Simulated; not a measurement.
# Sr2NCl(001) (R-3m bulk, slab 12 Å thick): what a tunnelling microscope would see, part 2 of 2

Aim: relax Sr2NCl(001) (R-3m bulk, slab 12 Å thick), then simulate its STM images at several biases.

DFT PBE, scalar-relativistic, plane waves, PAW.

### 3 Densities by energy window

The windows are in eV from the zero of bias; a denser mesh resolves them.

The input, input.yaml:

```yaml
crystal:
  lattice:
    - [3.88859724, 0.0, 0.0]
    - [-1.94429862, 3.36762399, 0.0]
    - [0.0, 0.0, 31.7890892301]
  atoms:
    - { symbol: Sr, position: [0.6666666664, 0.3333333336, 0.3145733408] }
    - { symbol: "N", position: [0.3333333336, 0.6666666672, 0.3567336906] }
    - { symbol: Sr, position: [0.0, 0.0, 0.3988940405] }
    - { symbol: Cl, position: [0.6666666664, 0.3333333336, 0.4662980166] }
    - { symbol: Sr, position: [0.3333333336, 0.6666666672, 0.5405190454] }
    - { symbol: "N", position: [0.0, 0.0, 0.577363954] }
    - { symbol: Sr, position: [0.6666666664, 0.3333333336, 0.6310180681] }
    - { symbol: Cl, position: [0.3333333336, 0.6666666672, 0.6844890063] }
basis:
  ecutwfc: 420.0
  fft_grid_basis: typed
kpoints:
  mp_grid: { grid: [21, 21, 1] }
hamiltonian:
  xc: pbe
  pseudopotentials: { kind: paw }
scf:
  occupations: { method: gaussian, width: 0.05 }
output:
  forces: true
  eigenvalues: true
  band_densities:
    - { e_range: [-2.0, -1.0] }
    - { e_range: [-1.0, -0.5] }
    - { e_range: [-0.5, -0.25] }
    - { e_range: [-0.25, 0.0] }
    - { e_range: [0.0, 0.25] }
    - { e_range: [0.25, 0.5] }
    - { e_range: [0.5, 1.0] }
    - { e_range: [1.0, 1.5] }
  band_residual_tolerance: 1.0e-05
  write_potential: true
  elf: true
  write_density: true
  volumetric_format: npy
efield:
  axis: 3
  dipole_correction: true
  ramp_width: 0.04
checkpoint:
  read: start.run
  write: ck
  compress: false
  write_wavefunctions: false
  write_every: 100000
```

Started as:

```sh
$ dft run input.yaml --threads 1 --pin off --max-ram 2211MiB --backend cpu --events-out ev --progress --plain --runs-dir out
```

Output:

```text
Warning: RAYON_NUM_THREADS=1 ignored (pool sized by the plan → 1); use --threads N
Engine: dft, aarch64-unknown-linux-gnu
Pseudopotentials: kind: paw
Pseudopotential: Sr, paw, valence charge 10, recommended cutoff 420 eV (normal), Sr.paw
Pseudopotential: N, paw, valence charge 5, recommended cutoff 420 eV (normal), N.paw
Pseudopotential: Cl, paw, valence charge 7, recommended cutoff 420 eV (normal), Cl.paw
Functional definition: PBE
  parameter kappa = 0.804
  parameter beta = 0.06672455060314922
  exchange = pbe_x(kappa = kappa, mu = beta*pi^2/3)
  correlation = pbe_c(beta = beta)
Crystal: 8 atoms, lattice volume = 416.289 Å³
Basis set: ecut = 420 eV, 8207 PW (Γ), exchange–correlation on 54×54×432 points (8 copies of the dense FFT grid, shifted against one another)
Bands: 40, of which v1, the nominal top of the filled ones, is band 32 counted from 1 (31 counted from 0)
Symmetry: 6 space group operations
Space group: P3m1 (ITA 156), of the structure as read, at distance tolerance 7.5e-5 Å
k-points: 48 of 441 (time reversal used)
Non-local potential: Sr, projectors of the file, l = 0: 3, l = 1: 2, l = 2: 2
Non-local potential: N, projectors of the file, l = 0: 2, l = 1: 2, l = 2: 1
Non-local potential: Cl, projectors of the file, l = 0: 2, l = 1: 2, l = 2: 2
PAW form: soft (Blöchl's): semilocal exchange-correlation on the pseudo side does not see the compensation charge
PAW one-centre angular grid: Sr, 110 points (default); XC on 64 Gauss nodes
PAW one-centre angular grid: N, 110 points (default); XC on 64 Gauss nodes
PAW one-centre angular grid: Cl, 110 points (default); XC on 64 Gauss nodes
Initial density: read from a saved state, or passed on in memory by an earlier SCF of this step, an earlier step, the calling program or the single point that the run made first
Stability of the state it starts from, as read at its close in the unpolarized treatment: not read negative (Ritz values of 1 − χ₀K, real part plus size of imaginary part, from 1.0 to 1.1, by its mixing steps under the symmetry group of the SCF that read it)
Initial wavefunctions: pseudopotential atomic-orbital guess
Functional: x = pbe(κ = 0.804, μ = 0.2195149727645171), c = pbe(β = 0.06672455060314922)
iter 1 solved again at ethr=4.41e-5 eV; its pass at ethr=3.10e-3 eV (dr2=2.82e-2 eV) is discarded
SCF iter   1: F=—  HF=-17113.591605 eV  |F-HF|=—  |Δ(HF+E_count)|=         —  Δρ=4.98e-4  dr2=2.51e-2  ethr=4.41e-5  p=-0.280 e·Å  D=-1.22e-1 V/Å  ΔV_dip=3.86 eV  dr2_dipole=1.28e-2  V_vac-E_F(+/−)=7.06/3.20 eV  ⟨swp⟩=3.3  Hψ=18259  notcnv=0
efield: sawtooth ramp at fractional position 0.9800 (handed on by an earlier solve), width 0.0400; the density the first Hamiltonian is built on has a dipole p = -0.280 e·Å; the dipole correction subtracts the counter field D = -1.22e-1 V/Å, which shifts the + side's vacuum level by +3.86 eV against the − side's; the planar-averaged density in the ramp window peaks in size at 4.7e-7 e/Å³
preconditioner: auto → LDOS  [metal: Δε(μ)=0.010 eV  Ē_g=12.883 eV  σ=0.050 eV  W_gap=0.11  n_scr=62 (ndim 8)  ℏωp=13.6 eV  f_vac=0.505  D(μ)=11.69/eV (n_scr^D=100)  β→1.0]
SCF iter   2: F=—  HF=-17113.591221 eV  |F-HF|=—  |Δ(HF+E_count)|=   3.83e-4  Δρ=1.40e-4  dr2=6.24e-4  ethr=3.93e-5  p=-0.282 e·Å  D=-1.23e-1 V/Å  ΔV_dip=3.90 eV  dr2_dipole=3.05e-4  V_vac-E_F(+/−)=7.06/3.17 eV  ⟨swp⟩=1.2  Hψ=1932  notcnv=0
SCF iter   3: F=—  HF=-17113.591246 eV  |F-HF|=—  |Δ(HF+E_count)|=   2.49e-5  Δρ=1.34e-4  dr2=1.79e-4  ethr=9.75e-7  p=-0.283 e·Å  D=-1.23e-1 V/Å  ΔV_dip=3.91 eV  dr2_dipole=7.47e-5  V_vac-E_F(+/−)=7.06/3.16 eV  ⟨swp⟩=1.9  Hψ=2393  notcnv=0
SCF iter   4: F=—  HF=-17113.591237 eV  |F-HF|=—  |Δ(HF+E_count)|=   9.19e-6  Δρ=2.74e-5  dr2=2.44e-5  ethr=2.79e-7  p=-0.283 e·Å  D=-1.23e-1 V/Å  ΔV_dip=3.91 eV  dr2_dipole=1.17e-5  V_vac-E_F(+/−)=7.06/3.16 eV  ⟨swp⟩=1.5  Hψ=2117  notcnv=0
SCF iter   5: F=—  HF=-17113.591474 eV  |F-HF|=—  |Δ(HF+E_count)|=   2.37e-4  Δρ=1.21e-5  dr2=1.80e-6  ethr=3.81e-8  p=-0.283 e·Å  D=-1.23e-1 V/Å  ΔV_dip=3.91 eV  dr2_dipole=5.39e-7  V_vac-E_F(+/−)=7.06/3.16 eV  ⟨swp⟩=2.0  Hψ=2481  notcnv=0
SCF iter   6: F=—  HF=-17113.591474 eV  |F-HF|=—  |Δ(HF+E_count)|=   8.04e-8  Δρ=5.35e-6  dr2=2.24e-7  ethr=2.80e-9  p=-0.283 e·Å  D=-1.23e-1 V/Å  ΔV_dip=3.91 eV  dr2_dipole=5.66e-9  V_vac-E_F(+/−)=7.06/3.16 eV  ⟨swp⟩=2.4  Hψ=2933  notcnv=0
SCF iter   7: F=—  HF=-17113.591474 eV  |F-HF|=—  |Δ(HF+E_count)|=   6.15e-8  Δρ=3.65e-6  dr2=1.18e-7  ethr=1.56e-10  p=-0.283 e·Å  D=-1.23e-1 V/Å  ΔV_dip=3.91 eV  dr2_dipole=4.77e-10  V_vac-E_F(+/−)=7.06/3.16 eV  ⟨swp⟩=25.1  Hψ=21364  notcnv=0
SCF iter   8: F=-17113.591474 eV  HF=-17113.591474 eV  |F-HF|=7.66e-9  |Δ(HF+E_count)|=   2.40e-8  Δρ=2.26e-6  dr2=5.13e-8  ethr=1.56e-10  p=-0.283 e·Å  D=-1.23e-1 V/Å  ΔV_dip=3.91 eV  dr2_dipole=1.96e-10  V_vac-E_F(+/−)=7.06/3.16 eV  ⟨swp⟩=17.8  Hψ=16742  notcnv=0
SCF 1 converged in 8 iterations: F = -17113.591474 eV  dr2 = 5.13e-8
WARN: The input density's exchange-correlation potential varies sharply where the density is thin. Do not read a vacuum level from v_tot or v_xc, or from such a field of the output density. On a cell that repeats whose density bears no net charge and no dipole along the vacuum's axis use v_es (v_loc + v_h of the components); under efield.dipole_correction with no amplitude use v_es + v_field, which holds any external_charges[].barrier, or the levels of the report's work_function block, which leave it out; under a non-zero efield.amplitude the vacuum is tilted and has no level; on a cell that repeats and bears such a dipole with no correction it is tilted too, and efield.dipole_correction with no amplitude gives each side of its ramp a level where efield: is served; in a cell that repeats whose density bears a net charge (total_charge, or a fill off its count) it is curved and has none; of a slab under crystal.periodic whose density bears no net charge use v_es, which has a level on each side, short of where the two are joined; of another it falls or rises all the way out and has none; of a slab beside external_charges read slab_vacuum_level instead, which it has where they leave it neutral. The grid or the basis barely resolves most such structure, and the values can differ between equally converged runs; as a rule a tighter scf.convergence.dr2_threshold does not remove it. Where the density itself ripples (under the LDA too) a higher basis.ecutwfc lessens it. The files hold the spikes' plane waves up to the density's cutoff. Files: v_tot and the like, and their columns of v_z.tsv (output.write_potential); v_xc and the like, and their columns of v_comp_z.tsv (output.write_potential_components); where files of the output density stand in their place, no point of their own thin density is over the threshold below, and this is of outcome.potential() and, of a run that writes arrays (npy), the arrays of these names. Measured: with its Gaussian average of σ = 0.25 Å subtracted twice, the exchange-correlation potential is over 0.1 eV at 31 of the grid points where the equally averaged density (valence and model cores) is under 1e-3 e/Å³, and 0.149 eV at the most among them, at an averaged density of 1.5e-8 e/Å³. See output.write_potential in the manual, Limitations
SCF converged after 8 iterations
Free energy (F): -17113.591474 eV
Harris-Foulkes:  -17113.591474 eV  (|F-HF|=7.66e-9)
Internal energy: -17113.576598 eV  (E = F + TS)
E sigma→0 (E₀):  -17113.584036 eV
Entropy (-TS):   -0.014876 eV (-1.860 meV/atom)
Fermi energy:    0.564743 eV
Dipole field:    D = -0.122960 V/Å  (p = -0.282878 e·Å, saw-weighted, corrected)
Work function:   Φ+ = 7.0645 eV   Φ− = 3.1557 eV
Levels:          The Fermi level and band energies are counted from a zero that moves with the ramp; work functions are not
--- Per-component energies (eV) ---
  E_band       = -790.920222
  E_kinetic    = 1563.560584
  E_local      = -50760.315165  (includes V_loc(G=0)·N_el)
  E_nonlocal   = 956.660762
  E_hartree    = 24345.840636
  E_xc         = -1030.548813
  E_vxc        = -1048.623201  (∫ρ·V_xc dr)
  E_paw        = -12350.029733  (= ΣΔE_a)
  E_vpaw       = -192.277852  (= ΣTr[D̂ρ^β])
  E_aug_tail   = 0.000353  (compensation charges beyond the density's cutoff)
  E_efield     = 0.017391  (sawtooth field / dipole correction)
  E_vefield    = -1.622384  (∫n·V_field dr)
  E_ewald      = 20161.237386
  E_smearing   = -0.014876  (= −TS)
  E_closure    = -0.000000  (closes the sum)
  Σ components = -17113.591474   (vs F -17113.591474, Δ=0.00e0)
--- Forces (eV/Å), atoms counted from 1 ---
  atom   1  Sr     0.00000000     0.00000000     0.15204923
  atom   2  N     -0.00000000    -0.00000000    -0.67332630
  atom   3  Sr     0.00000000    -0.00000000     0.73760552
  atom   4  Cl    -0.00000000     0.00000000    -0.22536136
  atom   5  Sr     0.00000000     0.00000000     0.01177978
  atom   6  N      0.00000000    -0.00000000    -0.02488767
  atom   7  Sr     0.00000000    -0.00000000     0.02131888
  atom   8  Cl    -0.00000000     0.00000000     0.00091301
  max |Σ_I F_I| component: 9.11e-5 eV/Å
--- Band table (eV; the first three rows and the last of 48) ---
  k-point 0: bands = ["-34.8911", "-34.3613", "-33.0493", "-32.7137", "-17.3343", "-16.7498", "-16.7498", "-16.6828", "-16.2480", "-16.2480", "-15.8354", "-15.3320", "-14.9284", "-14.9147", "-14.9147", "-14.6285", "-14.6285", "-12.8907", "-11.2953", "-9.9930", "-4.5643", "-3.3535", "-3.3535", "-2.2158", "-2.0206", "-1.0648", "-1.0648", "-1.0290", "-1.0290", "-0.2067", "-0.0447", "0.4565", "0.4565", "2.3145", "3.2598", "3.7784", "3.8918", "3.8954", "3.8954", "4.4963"]
  k-point 1: bands = ["-34.8902", "-34.3605", "-33.0484", "-32.7129", "-17.3303", "-16.7671", "-16.7525", "-16.6755", "-16.2618", "-16.2500", "-15.8278", "-15.3329", "-14.9375", "-14.9198", "-14.9175", "-14.6378", "-14.6306", "-12.8844", "-11.2892", "-9.9873", "-4.5593", "-3.3937", "-3.3606", "-2.1885", "-2.0063", "-1.1049", "-1.0645", "-1.0592", "-1.0320", "-0.1646", "-0.0168", "0.4285", "0.4596", "2.3680", "3.2966", "3.5781", "3.8122", "3.9257", "4.1601", "4.5188"]
  k-point 2: bands = ["-34.8876", "-34.3583", "-33.0457", "-32.7105", "-17.3189", "-16.8087", "-16.7602", "-16.6637", "-16.2982", "-16.2557", "-15.8073", "-15.3376", "-14.9641", "-14.9345", "-14.9257", "-14.6617", "-14.6366", "-12.8674", "-11.2722", "-9.9712", "-4.5447", "-3.5072", "-3.3813", "-2.1116", "-1.9655", "-1.1984", "-1.1566", "-1.0444", "-1.0399", "-0.0822", "0.0722", "0.3596", "0.4690", "2.5059", "3.2593", "3.3983", "3.9071", "4.0145", "4.3479", "4.5261"]
  k-point 47: bands = ["-34.8456", "-34.3220", "-33.0022", "-32.6724", "-17.2360", "-17.1023", "-17.0873", "-16.6028", "-16.5875", "-16.3932", "-15.6255", "-15.4703", "-15.3500", "-15.1009", "-15.0862", "-14.9230", "-14.6918", "-12.7485", "-11.0835", "-9.7605", "-4.4234", "-4.3807", "-4.2499", "-1.9040", "-1.6852", "-1.4295", "-1.2815", "-1.2670", "-0.8714", "0.1208", "0.2156", "0.5088", "1.8723", "2.3659", "3.2685", "4.1592", "4.2401", "4.2913", "4.7826", "4.9626"]
--- Band densities, each state counted as filled ---
  window                                       electrons  max residual (eV)  cut levels
  e_range: [-2, -1]                             6.068027             2.8e-9           0
  e_range: [-1, -0.5]                           1.995465             3.5e-9           0
  e_range: [-0.5, -0.25]                        1.106576             3.5e-9           0
  e_range: [-0.25, 0]                           3.038549             4.1e-9           0
  e_range: [0, 0.25]                            0.435374             3.3e-6           0
  e_range: [0.25, 0.5]                          0.272109             3.3e-6           0
  e_range: [0.5, 1]                             0.625850             2.8e-6           0
  e_range: [1, 1.5]                             1.315193             3.2e-6           0
```

Wall time 4.1 min (1 thread of Arm Neoverse N1, shared host); peak memory 0.85 GiB.

This gives work function 7.06 eV (top face), 3.16 eV (bottom face); dipole along +c -0.283 e·Å per cell.

band_densities.tsv:

```
# window	n_electrons	max_residual_ev	n_cut_levels
# fermi_ev = 0.564743
# range_zeros_ev = 0.564743
# range_zeros_ev: from where a range's energies are measured, in spin up and in spin down where the run solves two channels
e_range_-2_-1	6.068027	2.757e-9	0
e_range_-1_-0.5	1.995465	3.493e-9	0
e_range_-0.5_-0.25	1.106576	3.503e-9	0
e_range_-0.25_0	3.038549	4.074e-9	0
e_range_0_0.25	0.435374	3.348e-6	0
e_range_0.25_0.5	0.272109	3.300e-6	0
e_range_0.5_1	0.625850	2.795e-6	0
e_range_1_1.5	1.315193	3.224e-6	0
```

### 4 Simulated images

The STM signal is simulated in the Tersoff–Hamann approximation, with heights counted from the topmost nucleus.

Images at several biases, each described by its contrast.

```csv
bias,set point (e/Å³),corrugation,brightest over
−2.00 V,5.6 × 10⁻⁵,68 pm,top Cl atoms
−1.00 V,3.4 × 10⁻⁵,80 pm,top Cl atoms
−0.50 V,1.4 × 10⁻⁵,77 pm,top Cl atoms
−0.25 V,2.3 × 10⁻⁶,44 pm,top Cl atoms
```

The slab has states at the Fermi level, though not all of them need reach the top face. Its work function (top face) is 7.06 eV.

Constant-current image at a set point of 2.3 × 10⁻⁸ e/Å³, bias −0.25 V (filled states), over one surface cell. Columns run along a, rows up along b; exposed atoms at Cl (0.33, 0.67), Sr (0.67, 0.33).

Ten even steps from '0' (0.00 pm) to '9' (19.48 pm):
```
34445566677666554443
44556677787776655443
44567788888877654444
45677899999877654434
55678999999876554334
56789999998765433334
56789999987654322234
57889999887543222234
57789998775432111234
56788887654321001234
56777776543210001234
56677665432100001234
55666554321000001234
44544433221111122334
44444333222222223334
44443333333333333334
33344444444444444443
33444555555555554443
```

The brightest spots lie over the top Cl atoms; the darkest points are over the Sr atoms about 1.7 Å below the slab's top atoms. The corrugation is 19 pm at a mean tip height of 4.0 Å.

Constant-current image at a set point of 9.9 × 10⁻⁸ e/Å³, bias −2.00 V (filled states), over one surface cell. Columns run along a, rows up along b; exposed atoms at Cl (0.33, 0.67), Sr (0.67, 0.33).

Values in pm, 9 rows by 10 columns:
```
 0.34  2.63  6.44  9.91 12.05 12.48 11.18  8.30  4.48  1.16
 2.73  6.66 11.08 14.33 15.79 15.30 12.90  8.94  4.48  1.74
 6.02 10.69 14.80 17.27 17.77 16.27 12.90  8.30  4.17  3.13
 9.73 14.10 17.02 18.02 17.02 14.10  9.73  5.29  3.29  5.29
10.51 14.10 16.03 16.03 14.10 10.51  6.06  2.70  2.70  6.06
 9.73 12.25 13.12 12.25  9.73  6.06  2.47  0.89  2.47  6.06
 7.53  8.78  8.78  7.53  5.29  2.70  0.89  0.89  2.70  5.29
 2.73  2.63  2.90  3.37  3.82  4.09  4.14  3.98  3.61  3.13
 0.34  0.84  2.90  5.41  7.38  8.30  7.99  6.51  4.17  1.74
```

The brightest spots lie over the top Cl atoms; the darkest points are over hollow sites. The corrugation is 18 pm at a mean tip height of 4.5 Å.

### 5 More from the same densities

Decay of the current with height.

Near 4 Å the plane average falls as exp(−2.96 z/Å), a factor of 19 per ångström, which gives an apparent barrier of 8.3 eV (0.952 eV Å² times the slope squared). The vacuum level lies 7.06 eV above zero bias.

Shares of each window's states by atomic plane (%), top plane first:

```
  window (eV)  states  1 Cl  2 Sr  3 N  4 Sr  5 Cl  6 Sr  7 N  8 Sr
     -2 to -1    6.07    29     3    0     0     1    10   45    11
   -1 to -0.5    2.00     6     7   64    18     1     1    1     3
-0.5 to -0.25    1.11     4     9   57    17     1     1    2     9
  -0.25 to +0    3.04     1     9   66    16     1     0    1     5
  +0 to +0.25    0.44     1     3   46     6     0     2    6    36
+0.25 to +0.5    0.27     0     0    0     0     0     4   11    84
   +0.5 to +1    0.63     0     0    0     0     1     6    8    85
   +1 to +1.5    1.32     0     0    0     0     2    15   15    67
```

### 6 Summary of results

The summary covers parts 1 to 2.

| quantity | value |
| --- | --- |
| work function, top face | 7.06 eV |
| gap of the slab on its mesh | none (metal) |
| corrugation at −0.25 V, tip 4.0 Å up | 19 pm |
| corrugation at −2.00 V, tip 4.5 Å up | 18 pm |

At −0.25 V the brightest spots lie over the top Cl atoms; the darkest points are over the Sr atoms about 1.7 Å below the slab's top atoms. At −2.00 V the brightest spots lie over the top Cl atoms; the darkest points are over hollow sites. This face of an ionic compound comes out without a gap; it is an unreconstructed cut run without spin, so the metallic surface may be the model's and not the real face's. A real tip's own states and forces would change the contrast.
